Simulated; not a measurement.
# NaTi3C2: a trial structure relaxed, part 3 of 4

Where does this trial cell of NaTi3C2 go when cell and atoms are let free?

DFT PBE, scalar-relativistic, plane waves, PAW.

## 4. Spin check on a coarse mesh

Input file input.yaml:

```yaml
crystal:
  lattice:
    - [2.8583194805, 0.0, 0.0]
    - [0.0, 5.6034671661, 0.0]
    - [0.0, 0.0, 6.20438732]
  atoms:
    - { symbol: Na, position: [0.0, 0.0, 0.1656149218] }
    - { symbol: Ti, position: [0.5, 0.751707023, 0.6107180855], spin: 1.0 }
    - { symbol: Ti, position: [0.5, 0.248292977, 0.6107180855], spin: 1.0 }
    - { symbol: Ti, position: [0.5, 0.5, 0.002516015], spin: 1.0 }
    - { symbol: C, position: [0.5, 0.6259162818, 0.3052164461] }
    - { symbol: C, position: [0.5, 0.3740837182, 0.3052164461] }
basis:
  ecutwfc: 420
kpoints:
  mp_grid: { grid: [6, 4, 4] }
hamiltonian:
  xc: pbe
scf:
  occupations: { method: gaussian, width: 0.1 }
  lower_state_search: "off"
output:
  forces: true
  stress: true
  eigenvalues: true
  populations: true
magnetization:
  spin_polarized: true
```

Run with:

```console
> dft run input.yaml --threads 1 --pin off --max-ram 2560MiB --backend cpu --events-out ev --progress --plain --runs-dir out
```

What it wrote, shortened:

```text
[...]
SCF converged after 27 iterations
Magnetization: 0.0000 μB (26.5000 up, 26.5000 down)
Absolute magnetization: 0.0000 μB (∫|ρ↑−ρ↓|, with the PAW one-centre terms)
Spin contamination: 0.0000 ħ² per cell (⟨S²⟩ above its minimum at these occupations)
[...]
        0.000000       0.000000      -0.479232
  P = ⅓ Tr σ = -0.0673 GPa (-0.673 kbar)
--- Band table (eV; the first three rows and the last of 72) ---
[...]
--- Löwdin populations: 6 sites ---
  site symbol       q [e]    m [muB]
     0     Na      8.5064    -0.0000
     1     Ti     11.6790     0.0000
     2     Ti     11.6790     0.0000
     3     Ti     11.6474     0.0000
     4      C      4.5468     0.0000
     5      C      4.5468     0.0000
  spilling = 0.007443 (of n_electrons = 53.000000)
```

Wall time 69 s (1 thread of Arm Neoverse V1, shared host); peak memory 0.43 GiB.

By site:

| atom | Löwdin electrons |
| --- | --- |
| Na1 | 8.51 |
| Ti2 | 11.68 |
| Ti3 | 11.68 |
| Ti4 | 11.65 |
| C5 | 4.55 |
| C6 | 4.55 |

The Löwdin counts miss 0.40 of the 53 electrons, which the atomic orbitals do not span, so they are no charges.

The same cell is solved with trial moments on Ti. The largest site moment that stays is 0.00 μB and the cell's total 0.00 μB. The workflow keeps spin only above 0.25 μB on a site, so the next run goes without spin.

## 5. Full relaxation

The end of the coarse run is made exact in the group found at a tolerance of 0.06 Å and reduced to its primitive cell.

Input file input.yaml:

```yaml
crystal:
  lattice:
    - [2.8583194805, 0.0, 0.0]
    - [0.0, 5.6034671661, 0.0]
    - [0.0, 0.0, 6.20438732]
  atoms:
    - { symbol: Na, position: [0.0, 0.0, 0.1656149218] }
    - { symbol: Ti, position: [0.5, 0.751707023, 0.6107180855] }
    - { symbol: Ti, position: [0.5, 0.248292977, 0.6107180855] }
    - { symbol: Ti, position: [0.5, 0.5, 0.002516015] }
    - { symbol: C, position: [0.5, 0.6259162818, 0.3052164461] }
    - { symbol: C, position: [0.5, 0.3740837182, 0.3052164461] }
basis:
  ecutwfc: 420
kpoints:
  mp_grid: { grid: [14, 8, 6] }
hamiltonian:
  xc: pbe
scf:
  occupations: { method: gaussian, width: 0.1 }
output:
  forces: true
  stress: true
  eigenvalues: true
  write_density: true
  write_potential: true
  elf: true
  volumetric_format: npy
relax:
  adjacent_minimum: "off"
  f_tol: 0.01
  max_steps: 80
  cell: { stress_tol: 0.05 }
```

Run with:

```console
> dft run input.yaml --threads 1 --pin off --max-ram 2560MiB --backend cpu --events-out ev --progress --plain --runs-dir out
```

What it wrote:

```text
Warning: RAYON_NUM_THREADS=1 ignored (pool sized by the plan → 1); use --threads N
Engine: dft, aarch64-unknown-linux-gnu
Pseudopotentials: kind: paw
Pseudopotential: Na, paw, valence charge 9, recommended cutoff 420 eV (normal), Na.paw
Pseudopotential: Ti, paw, valence charge 12, recommended cutoff 420 eV (normal), Ti.paw
Pseudopotential: C, paw, valence charge 4, recommended cutoff 420 eV (normal), C.paw
Functional definition: PBE
  parameter kappa = 0.804
  parameter beta = 0.06672455060314922
  exchange = pbe_x(kappa = kappa, mu = beta*pi^2/3)
  correlation = pbe_c(beta = beta)
Crystal: 6 atoms, lattice volume = 99.373 Å³
Basis set: ecut = 420 eV, 1947 PW (Γ), exchange–correlation on 40×80×90 points (8 copies of the dense FFT grid, shifted against one another)
Bands: 33, of which v1, the nominal top of the filled ones, is band 27 counted from 1 (26 counted from 0)
Symmetry: 4 space group operations
Space group: Pmm2 (ITA 25), of the structure as read, at distance tolerance 4.6e-5 Å
k-points: 160 of 672 (time reversal used)
Non-local potential: Na, projectors of the file, l = 0: 3, l = 1: 2, l = 2: 1
Non-local potential: Ti, projectors of the file, l = 0: 3, l = 1: 2, l = 2: 3, l = 3: 1
Non-local potential: C, projectors of the file, l = 0: 2, l = 1: 2, l = 2: 1
PAW form: soft (Blöchl's): semilocal exchange-correlation on the pseudo side does not see the compensation charge
PAW one-centre angular grid: Na, 110 points (default); XC on 64 Gauss nodes
PAW one-centre angular grid: Ti, 590 points (default); XC on 64 Gauss nodes
PAW one-centre angular grid: C, 110 points (default); XC on 64 Gauss nodes
Initial density: superposition of atomic densities (neutral atoms: chi_scale 0, normalization atom), corrected by the library's trained network
Initial wavefunctions: pseudopotential atomic-orbital guess
Functional: x = pbe(κ = 0.804, μ = 0.2195149727645171), c = pbe(β = 0.06672455060314922)
SCF iter   1: F=—  HF=-9482.994560 eV  |F-HF|=—  |Δ(HF+E_count)|=         —  Δρ=1.22e-2  dr2=1.38e-1  ethr=1.77e-3  ⟨swp⟩=5.3  Hψ=21345  notcnv=0
preconditioner: auto → Kerker (q_TF=auto, 2.457 Å⁻¹)  [metal: Δε(μ)=0.005 eV  Ē_g=4.673 eV  σ=0.100 eV  W_gap=0.03  n_scr=22 (ndim 8)  ℏωp=17.1 eV  f_vac=0.000  D(μ)=6.05/eV (n_scr^D=72)]
SCF iter   2: F=—  HF=-9482.987040 eV  |F-HF|=—  |Δ(HF+E_count)|=   7.52e-3  Δρ=6.26e-3  dr2=3.20e-2  ethr=2.60e-4  ⟨swp⟩=1.0  Hψ=6561  notcnv=0
SCF iter   3: F=—  HF=-9482.986867 eV  |F-HF|=—  |Δ(HF+E_count)|=   1.73e-4  Δρ=1.34e-3  dr2=2.89e-3  ethr=6.03e-5  ⟨swp⟩=1.4  Hψ=5261  notcnv=0
SCF iter   4: F=—  HF=-9482.986737 eV  |F-HF|=—  |Δ(HF+E_count)|=   1.30e-4  Δρ=3.78e-4  dr2=2.05e-4  ethr=5.45e-6  ⟨swp⟩=2.0  Hψ=6361  notcnv=0
SCF iter   5: F=—  HF=-9482.986707 eV  |F-HF|=—  |Δ(HF+E_count)|=   2.97e-5  Δρ=1.55e-4  dr2=6.10e-5  ethr=3.87e-7  ⟨swp⟩=2.0  Hψ=6722  notcnv=0
SCF iter   6: F=—  HF=-9482.986594 eV  |F-HF|=—  |Δ(HF+E_count)|=   1.14e-4  Δρ=5.35e-5  dr2=7.36e-6  ethr=1.15e-7  ⟨swp⟩=2.1  Hψ=6420  notcnv=0  defer=2
SCF iter   7: F=—  HF=-9482.986592 eV  |F-HF|=—  |Δ(HF+E_count)|=   1.41e-6  Δρ=2.52e-5  dr2=1.46e-6  ethr=1.39e-8  ⟨swp⟩=2.0  Hψ=6610  notcnv=0  defer=2
SCF iter   8: F=—  HF=-9482.986592 eV  |F-HF|=—  |Δ(HF+E_count)|=   3.14e-7  Δρ=9.42e-6  dr2=1.49e-7  ethr=2.75e-9  ⟨swp⟩=2.0  Hψ=7266  notcnv=0  defer=2
SCF iter   9: F=-9482.986592 eV  HF=-9482.986592 eV  |F-HF|=3.82e-9  |Δ(HF+E_count)|=   2.42e-8  Δρ=2.76e-6  dr2=1.09e-8  ethr=1.89e-10  ⟨swp⟩=11.3  Hψ=31610  notcnv=0
SCF 1 converged in 9 iterations: F = -9482.986592 eV  dr2 = 1.09e-8
relax step   1: F+E_penalty+E_count = -9482.98659198 eV  Δ(F+E_penalty+E_count) = +0.000e0 eV  max|allowed force component| = 1.034e-1 eV/Å  Δτ_max = 0.0000 Å  P = -0.011 GPa  Ω = 99.373 Å³  (9 SCF iters, dr2 threshold 1.00e-7 eV, accepted)
Crystal: 6 atoms, lattice volume = 99.115 Å³
Initial density: handed on by an earlier stage of this run
Initial wavefunctions: those handed on with the density
iter 1 solved again at ethr=4.28e-5 eV; its pass at ethr=3.10e-3 eV (dr2=2.27e-2 eV) is discarded
SCF iter   1: F=—  HF=-9482.991502 eV  |F-HF|=—  |Δ(HF+E_count)|=         —  Δρ=2.96e-3  dr2=2.30e-2  ethr=4.28e-5  ⟨swp⟩=1.0  Hψ=26504  notcnv=0
preconditioner: auto → Kerker (q_TF=auto, 2.458 Å⁻¹)  [metal: Δε(μ)=0.001 eV  Ē_g=4.674 eV  σ=0.100 eV  W_gap=0.00  n_scr=22 (ndim 8)  ℏωp=17.1 eV  f_vac=0.000  D(μ)=6.17/eV (n_scr^D=72)]
SCF iter   2: F=—  HF=-9482.989554 eV  |F-HF|=—  |Δ(HF+E_count)|=   1.95e-3  Δρ=1.37e-3  dr2=5.48e-3  ethr=4.28e-5  ⟨swp⟩=1.0  Hψ=5287  notcnv=0
SCF iter   3: F=—  HF=-9482.988756 eV  |F-HF|=—  |Δ(HF+E_count)|=   7.97e-4  Δρ=2.97e-4  dr2=4.35e-4  ethr=1.03e-5  ⟨swp⟩=1.9  Hψ=5724  notcnv=0
SCF iter   4: F=—  HF=-9482.988586 eV  |F-HF|=—  |Δ(HF+E_count)|=   1.70e-4  Δρ=1.31e-4  dr2=3.80e-5  ethr=8.21e-7  ⟨swp⟩=2.0  Hψ=6202  notcnv=0
SCF iter   5: F=—  HF=-9482.988579 eV  |F-HF|=—  |Δ(HF+E_count)|=   7.27e-6  Δρ=5.41e-5  dr2=5.75e-6  ethr=7.16e-8  ⟨swp⟩=2.0  Hψ=6788  notcnv=0
SCF iter   6: F=-9482.988578 eV  HF=-9482.988578 eV  |F-HF|=1.63e-7  |Δ(HF+E_count)|=   8.89e-7  Δρ=1.83e-5  dr2=5.31e-7  ethr=1.13e-9  ⟨swp⟩=8.3  Hψ=36872  notcnv=0
SCF 2 converged in 6 iterations: F = -9482.988578 eV  dr2 = 5.31e-7
relax step   2: F+E_penalty+E_count = -9482.98857772 eV  Δ(F+E_penalty+E_count) = -1.986e-3 eV  max|allowed force component| = 4.738e-2 eV/Å  Δτ_max = 0.0203 Å  P = +0.054 GPa  Ω = 99.115 Å³  energy of the carried Pulay correction = +1.720e-4 eV  (6 SCF iters, dr2 threshold 6.00e-7 eV, accepted)
Crystal: 6 atoms, lattice volume = 99.264 Å³
iter 1 solved again at ethr=9.48e-6 eV; its pass at ethr=3.10e-3 eV (dr2=5.02e-3 eV) is discarded
SCF iter   1: F=—  HF=-9482.989192 eV  |F-HF|=—  |Δ(HF+E_count)|=         —  Δρ=1.34e-3  dr2=5.01e-3  ethr=9.48e-6  ⟨swp⟩=1.2  Hψ=22156  notcnv=0
preconditioner: auto → Kerker (q_TF=auto, 2.457 Å⁻¹)  [metal: Δε(μ)=0.002 eV  Ē_g=4.684 eV  σ=0.100 eV  W_gap=0.01  n_scr=22 (ndim 8)  ℏωp=17.1 eV  f_vac=0.000  D(μ)=6.11/eV (n_scr^D=72)]
SCF iter   2: F=—  HF=-9482.988951 eV  |F-HF|=—  |Δ(HF+E_count)|=   2.41e-4  Δρ=5.76e-4  dr2=8.76e-4  ethr=9.44e-6  ⟨swp⟩=1.0  Hψ=5280  notcnv=0
SCF iter   3: F=—  HF=-9482.988871 eV  |F-HF|=—  |Δ(HF+E_count)|=   8.06e-5  Δρ=1.29e-4  dr2=4.52e-5  ethr=1.65e-6  ⟨swp⟩=1.2  Hψ=5312  notcnv=0
SCF iter   4: F=—  HF=-9482.988764 eV  |F-HF|=—  |Δ(HF+E_count)|=   1.07e-4  Δρ=4.31e-5  dr2=4.94e-6  ethr=8.52e-8  ⟨swp⟩=2.0  Hψ=7239  notcnv=0
SCF iter   5: F=—  HF=-9482.988763 eV  |F-HF|=—  |Δ(HF+E_count)|=   9.30e-7  Δρ=1.75e-5  dr2=7.14e-7  ethr=9.32e-9  ⟨swp⟩=2.0  Hψ=6275  notcnv=0
SCF iter   6: F=-9482.988763 eV  HF=-9482.988763 eV  |F-HF|=1.69e-8  |Δ(HF+E_count)|=   4.00e-8  Δρ=7.04e-6  dr2=6.21e-8  ethr=2.65e-10  ⟨swp⟩=10.4  Hψ=35439  notcnv=0
SCF 3 converged in 6 iterations: F = -9482.988763 eV  dr2 = 6.21e-8
relax step   3: F+E_penalty+E_count = -9482.98876298 eV  Δ(F+E_penalty+E_count) = -1.853e-4 eV  max|allowed force component| = 3.507e-2 eV/Å  Δτ_max = 0.0126 Å  P = -0.013 GPa  Ω = 99.264 Å³  energy of the carried Pulay correction = +7.260e-5 eV  (6 SCF iters, dr2 threshold 1.40e-7 eV, accepted)
[... 10 lines left out ...]
relax step   4: F+E_penalty+E_count = -9482.98843633 eV  Δ(F+E_penalty+E_count) = +3.267e-4 eV  max|allowed force component| = 6.879e-2 eV/Å  Δτ_max = 0.0160 Å  P = -0.052 GPa  Ω = 99.433 Å³  energy of the carried Pulay correction = -4.018e-5 eV  (6 SCF iters, dr2 threshold 7.69e-8 eV, rejected (line search))
[... 14 lines left out ...]
relax step   5: F+E_penalty+E_count = -9482.98893136 eV  Δ(F+E_penalty+E_count) = -1.684e-4 eV  max|allowed force component| = 2.793e-3 eV/Å  Δτ_max = 0.0068 Å  P = +0.009 GPa  Ω = 99.228 Å³  energy of the carried Pulay correction = +9.696e-5 eV  (10 SCF iters, accepted)
Initial wavefunctions: pseudopotential atomic-orbital guess (no wavefunctions were taken with the density)
iter 1 solved again at ethr=7.35e-8 eV; its pass at ethr=3.10e-3 eV (dr2=3.90e-5 eV) is discarded
SCF iter   1: F=—  HF=-9482.988830 eV  |F-HF|=—  |Δ(HF+E_count)|=         —  Δρ=9.06e-5  dr2=1.97e-7  ethr=7.35e-8  ⟨swp⟩=3.8  Hψ=34609  notcnv=0
preconditioner: auto → Kerker (q_TF=auto, 2.458 Å⁻¹)  [metal: Δε(μ)=0.009 eV  Ē_g=4.686 eV  σ=0.100 eV  W_gap=0.05  n_scr=22 (ndim 8)  ℏωp=17.1 eV  f_vac=0.000  D(μ)=6.16/eV (n_scr^D=72)]
SCF iter   2: F=—  HF=-9482.988793 eV  |F-HF|=—  |Δ(HF+E_count)|=   3.63e-5  Δρ=4.60e-5  dr2=5.11e-8  ethr=3.72e-10  ⟨swp⟩=2.1  Hψ=9135  notcnv=0
SCF iter   3: F=—  HF=-9482.988811 eV  |F-HF|=—  |Δ(HF+E_count)|=   1.76e-5  Δρ=1.51e-6  dr2=6.35e-10  ethr=9.65e-11  ⟨swp⟩=2.0  Hψ=7344  notcnv=0
SCF iter   4: F=—  HF=-9482.988811 eV  |F-HF|=—  |Δ(HF+E_count)|=   1.07e-8  Δρ=3.75e-7  dr2=6.34e-11  ethr=1.20e-12  ⟨swp⟩=2.2  Hψ=7508  notcnv=0
iter 5 did not close the SCF: its close was put off for the readings that it lacked (scf_convergence_deferred on its scf_iter line)
SCF iter   5: F=-9482.988811 eV  HF=-9482.988811 eV  |F-HF|=1.82e-12  |Δ(HF+E_count)|=  1.80e-10  Δρ=7.87e-8  dr2=7.54e-12  ethr=1.00e-12  ⟨swp⟩=1.0  Hψ=5280  notcnv=0
iter 6 did not close the SCF: its close was put off for the readings that it lacked (scf_convergence_deferred on its scf_iter line)
SCF iter   6: F=-9482.988811 eV  HF=-9482.988811 eV  |F-HF|=1.82e-12  |Δ(HF+E_count)|=  1.82e-12  Δρ=2.64e-8  dr2=1.65e-12  ethr=1.00e-12  ⟨swp⟩=1.0  Hψ=5280  notcnv=0
iter 7 did not close the SCF: its close was put off for the readings that it lacked (scf_convergence_deferred on its scf_iter line)
SCF iter   7: F=-9482.988811 eV  HF=-9482.988811 eV  |F-HF|=1.82e-12  |Δ(HF+E_count)|=    0.00e0  Δρ=1.28e-8  dr2=3.30e-13  ethr=1.00e-12  ⟨swp⟩=1.0  Hψ=5280  notcnv=0
iter 8 did not close the SCF: its close was put off for the readings that it lacked (scf_convergence_deferred on its scf_iter line)
SCF iter   8: F=-9482.988811 eV  HF=-9482.988811 eV  |F-HF|=3.64e-12  |Δ(HF+E_count)|=  1.82e-12  Δρ=4.40e-9  dr2=5.71e-14  ethr=1.00e-12  ⟨swp⟩=1.0  Hψ=5280  notcnv=0
SCF iter   9: F=-9482.988811 eV  HF=-9482.988811 eV  |F-HF|=1.82e-12  |Δ(HF+E_count)|=  1.82e-12  Δρ=2.14e-9  dr2=5.99e-15  ethr=1.00e-12  ⟨swp⟩=3.0  Hψ=16501  notcnv=0
SCF 6 converged in 9 iterations: F = -9482.988811 eV  dr2 = 5.99e-15
relax step   6: F+E_penalty+E_count = -9482.98881101 eV  Δ(F+E_penalty+E_count) = +1.204e-4 eV  max|allowed force component| = 2.709e-3 eV/Å  Δτ_max = 0.0000 Å  P = +0.008 GPa  Ω = 99.228 Å³  stress off target by 2.26e-2 GPa  SCF on the basis re-selected at this cell (its energy is not comparable with the rows above)  (9 SCF iters)
basis re-selected at this cell: Δ(F+E_penalty+E_count) = +1.204e-4 eV, ΔP = -0.001 GPa vs the last step (what re-selecting the basis moved, of the pressure what is left beyond the Pulay correction that the steps carried, after the strain that the cell walked since its last selection, with what the two solves' SCF thresholds leave and, on support functions, any second-order correction that the steps lacked; it is no measure of the basis error at this ecutwfc). This SCF's stress stands 2.26e-2 GPa from its target on what of the cell is left free (relax.cell.stress_tol is 5.00e-2 GPa) and its largest allowed force component is 2.71e-3 eV/Å (relax.f_tol is 1.00e-2 eV/Å): within both
SCF converged after 9 iterations
Free energy (F): -9482.988811 eV
Harris-Foulkes:  -9482.988811 eV  (|F-HF|=1.82e-12)
Internal energy: -9482.958031 eV  (E = F + TS)
E sigma→0 (E₀):  -9482.973421 eV
Entropy (-TS):   -0.030780 eV (-5.130 meV/atom)
Fermi energy:    8.748768 eV
--- Per-component energies (eV) ---
  E_band       = -791.585141
  E_kinetic    = 1113.285657
  E_local      = -4543.236449  (includes V_loc(G=0)·N_el)
  E_nonlocal   = 198.047794
  E_hartree    = 1769.357380
  E_xc         = -424.741887
  E_vxc        = -531.203119  (∫ρ·V_xc dr)
  E_paw        = -3605.138049  (= ΣΔE_a)
  E_vpaw       = -567.194099  (= ΣTr[D̂ρ^β])
  E_aug_tail   = 0.000317  (compensation charges beyond the density's cutoff)
  E_ewald      = -3990.532793
  E_smearing   = -0.030780  (= −TS)
  E_closure    = -0.000000  (closes the sum)
  Σ components = -9482.988811   (vs F -9482.988811, Δ=0.00e0)
--- Forces (eV/Å), atoms counted from 1 ---
  atom   1  Na     0.00000000     0.00000000    -0.00016110
  atom   2  Ti    -0.00000000    -0.00109412     0.00078086
  atom   3  Ti    -0.00000000     0.00109412     0.00078086
  atom   4  Ti     0.00000000     0.00000000     0.00270934
  atom   5  C      0.00000000    -0.00165347    -0.00205483
  atom   6  C      0.00000000     0.00165347    -0.00205483
  max |Σ_I F_I| component: 3.02e-7 eV/Å
--- Stress (GPa, compression-positive) ---
        0.022558       0.000000       0.000000
        0.000000      -0.005363       0.000000
        0.000000       0.000000       0.006652
  P = ⅓ Tr σ = 0.0079 GPa (0.079 kbar)
--- Band table (eV; the first three rows and the last of 160) ---
  k-point 0: bands = ["-48.0518", "-47.9858", "-47.8537", "-42.9772", "-24.6022", "-24.4323", "-24.3454", "-24.1420", "-24.0824", "-24.0648", "-24.0630", "-24.0419", "-24.0277", "-14.8893", "-14.8740", "-14.8540", "-5.5038", "1.6807", "3.7170", "4.0217", "5.5591", "7.2308", "7.2447", "7.6463", "7.9485", "7.9941", "8.2176", "8.7157", "9.6718", "10.2702", "10.4102", "10.6859", "10.8580"]
  k-point 1: bands = ["-48.0518", "-47.9858", "-47.8537", "-42.9772", "-24.6031", "-24.4293", "-24.3461", "-24.1415", "-24.0822", "-24.0670", "-24.0627", "-24.0421", "-24.0277", "-14.8893", "-14.8740", "-14.8540", "-5.4981", "1.6736", "3.5437", "4.1315", "5.6304", "7.2198", "7.3226", "7.6545", "7.9295", "7.9961", "8.2089", "8.7679", "9.4870", "10.1097", "10.2878", "10.6987", "11.0955"]
  k-point 2: bands = ["-48.0518", "-47.9858", "-47.8537", "-42.9772", "-24.6047", "-24.4234", "-24.3477", "-24.1405", "-24.0817", "-24.0716", "-24.0621", "-24.0426", "-24.0277", "-14.8894", "-14.8740", "-14.8540", "-5.4866", "1.6597", "3.3339", "4.2032", "5.7985", "7.1839", "7.5574", "7.6713", "7.8525", "8.0866", "8.1702", "8.6794", "9.1227", "10.0306", "10.3392", "10.5657", "10.8497"]
  k-point 159: bands = ["-47.9740", "-47.9714", "-47.8057", "-42.9580", "-24.4626", "-24.4384", "-24.4136", "-24.3617", "-24.3267", "-24.3191", "-24.3017", "-24.0725", "-24.0099", "-15.0742", "-14.8604", "-14.8421", "-4.5360", "2.7349", "3.4046", "4.7230", "6.1581", "6.9060", "7.3909", "8.0038", "8.1566", "8.8746", "9.0194", "9.2962", "9.4969", "9.5892", "9.8069", "10.0028", "10.4810"]
--- Relaxed structure (5 steps of the walk, 4 accepted, 1 SCFs on fresh bases) ---
  F+E_penalty+E_count = -9482.98881101 eV   max|allowed force component| = 2.709e-3 eV/Å   (the final SCF, on the basis selected at the relaxed cell)
  cell:  # Å, volume = 99.2275 Å³
    - [2.8694429313339587, 0.0, 0.0]
    - [0.0, 5.609622235500476, 0.0]
    - [0.0, 0.0, 6.164545039696577]
  atoms:
    - { symbol: Na, position: [-1.8950568701444016e-35, -1.2899182361529526e-20, 0.16327924433562174] }
    - { symbol: Ti, position: [0.5, 0.7524513735866354, 0.612506656690702] }
    - { symbol: Ti, position: [0.5, 0.24754862641336467, 0.612506656690702] }
    - { symbol: Ti, position: [0.5, 0.5, 0.0002517563886348605] }
    - { symbol: C, position: [0.5, 0.6255654644234323, 0.30572784294716965] }
    - { symbol: C, position: [0.5, 0.3744345355765677, 0.30572784294716965] }
```

Run time: 6.2 min. Hardware: 1 thread of Arm Neoverse V1, shared host; peak memory 0.66 GiB.

The steps of the relaxation:

```
step  energy from step 1 (eV/cell)  largest force component (eV/Å)  pressure (GPa)  volume (Å³)
   1                        0.0000                          0.1034           -0.01        99.37
   2                       -0.0020                          0.0474            0.05        99.12
   3                       -0.0022                          0.0351           -0.01        99.26
   4                       -0.0018                          0.0688           -0.05        99.43
   5                       -0.0023                          0.0028            0.01        99.23
   6                       -0.0022                          0.0027            0.01        99.23
```

Step 1 is the start. Step 6 repeats the geometry before it on a plane-wave basis chosen anew for that cell, so its energy need not be comparable with the rows above. Step 4 was tried and not accepted.

|  | before | after | change |
| --- | --- | --- | --- |
| a (Å) | 2.858 | 2.869 | +0.4 % |
| b (Å) | 5.603 | 5.610 | +0.1 % |
| c (Å) | 6.204 | 6.165 | -0.6 % |
| volume (Å³/atom) | 16.56 | 16.54 | -0.1 % |
| shortest distance (Å) | 1.411 | 1.409 | -0.2 % |
| space group (0.01 Å) | Pmm2 | Pmm2 | same |

Forces and stress were held to the start's 4 operations: a distortion of lower symmetry was not tested.

Density in a lattice plane of the grid's cell (edges 5.61 and 6.16 Å, at 0.500 of the third edge), which holds Ti and C.

Ten even steps from ' ' (0.03 e/Å³) to '@' (10.05 e/Å³):
```
                  --**%%**--                
                  ..::--::..                
                                            
                                            
                                            
        ::====::              ::====::      
      ::**%%%%++::          ::++%%%%**::    
      ::##@@@@**::          ::**@@@@##::    
      ..==****==..          ..==****==..    
        ..::::..              ..::::..      
                                            
              ......      ......            
            ......................          
            ......................          
              ..................            
                ....      ....              
                                            
                  ..::--::..                
                  --**%%**--                
                ..==%%@@%%==..              
```
Columns run along the first of these edges and rows up along the second, over one cell in 22 and 20 even steps from the bottom left corner. Atoms in the plane (fractional): Ti at (0.75, 0.61), Ti at (0.25, 0.61), Ti at (0.50, 0.00), C at (0.63, 0.31), C at (0.37, 0.31).

ELF in the same plane.

Ten even steps from '0' (0.01) to '9' (0.88):
```
3333210047646740012333
4443321136767631123344
4332211112222211112233
3211111112222211111112
2101453112565211354101
1114776532565235677411
2126532663343366235621
3247511563222365115742
4336755641111146557633
4212355422222224553212
3200124677656776421002
2112479998777899974211
1124899844797448998421
0025899512797215998520
0015899856888658998510
0003799998656899997300
0002578874222478875200
0001344335555533443100
0011111136535631111110
1222100046202640001222
```
Columns run along the first of these edges and rows up along the second, over one cell in 22 and 20 even steps from the bottom left corner. Atoms in the plane (fractional): Ti at (0.75, 0.61), Ti at (0.25, 0.61), Ti at (0.50, 0.00), C at (0.63, 0.31), C at (0.37, 0.31).

Both are smooth fields of the valence electrons: close to the nuclei they are not physical.

Outside the cores ELF peaks at 0.90 beside C, off the lines to its neighbours, 0.8 Å from C; 0.85 on the C–C line, 0.6 Å from C; 0.77 between the atoms, 2.0 Å from Ti.

[end of part 3 of 4]
